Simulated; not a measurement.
# CoIr under changes of volume

One of the cells (12.708 Å³/atom); the others are scaled copies at fixed shape and fractional positions:

```xyz
2
Lattice="2.6746 0.0000 0.0000 -1.3373 2.3163 0.0000 0.0000 0.0000 4.1025" Properties=species:S:1:pos:R:3 pbc="T T T"
Ir    1.3373    0.7721    2.0513
Co    0.0000    0.0000    0.0000
```

The cell comes from a database or a generator and needn't be the stable form of this composition.

```yaml
Program: an electronic-structure code
Functional: LDA
Potentials_or_basis: all-electron LAPW, scalar-relativistic
Cutoff: 305 eV (chosen from the basis error)
Basis_error_allowed: 0.001 eV/atom
k_mesh: 11 × 11 × 7
Occupations: fermi-dirac, width 0.05 eV
Spin: collinear spin, ferromagnetic start
Starting_moments: "[0.6, 2.0] μB"
```

```csv
volume (Å³/atom),energy over the lowest point (meV/atom),pressure (GPa),moment (μB per cell)
11.946,0.24,3.8,1.14
12.200,0.00,-2.9,1.25
12.454,9.61,-8.7,1.37
12.708,27.86,-13.7,1.51
12.962,53.28,-17.9,1.67
13.216,84.72,-21.7,1.80
13.471,?,?,?
```

Task: What does the run at 13.471 Å³/atom give?

Result: Energy over the lowest point 121.82 meV/atom; pressure -25.1 GPa; moment 1.91 μB per cell.

Worked out: A Birch-Murnaghan fit of order 3 (a polynomial in V^(-2/3)) to the other rows has its minimum at 12.08 Å³/atom with B0 = V·E''(V) = 323 GPa and B' = 6.6 at fixed shape and positions, which overstates the stiffness. It gives 121.45 meV/atom at 13.471 Å³/atom, against the run's 121.82, and -dE/dV = -24.5 GPa, against -25.1. A parabola through the other rows of the moment, of slope 0.657 μB per Å³/atom there, extrapolates to 1.97 μB, against the run's 1.91.

Energies are extrapolated to zero smearing.

The runs don't all hold the same shells in valence.

Run times: 7 timed runs behind this (LDA single point; inputs of 2 atoms) needed 58 to 69 s of wall time each (median 65 s), on 2 threads of Intel Xeon at 2.7 GHz. Launch command: `dft run input.yaml --threads 2 --pin off --max-ram 6144MiB --backend cpu --events-out ev --progress --plain --runs-dir out`. The hosts were shared with other jobs. The program was a development build.
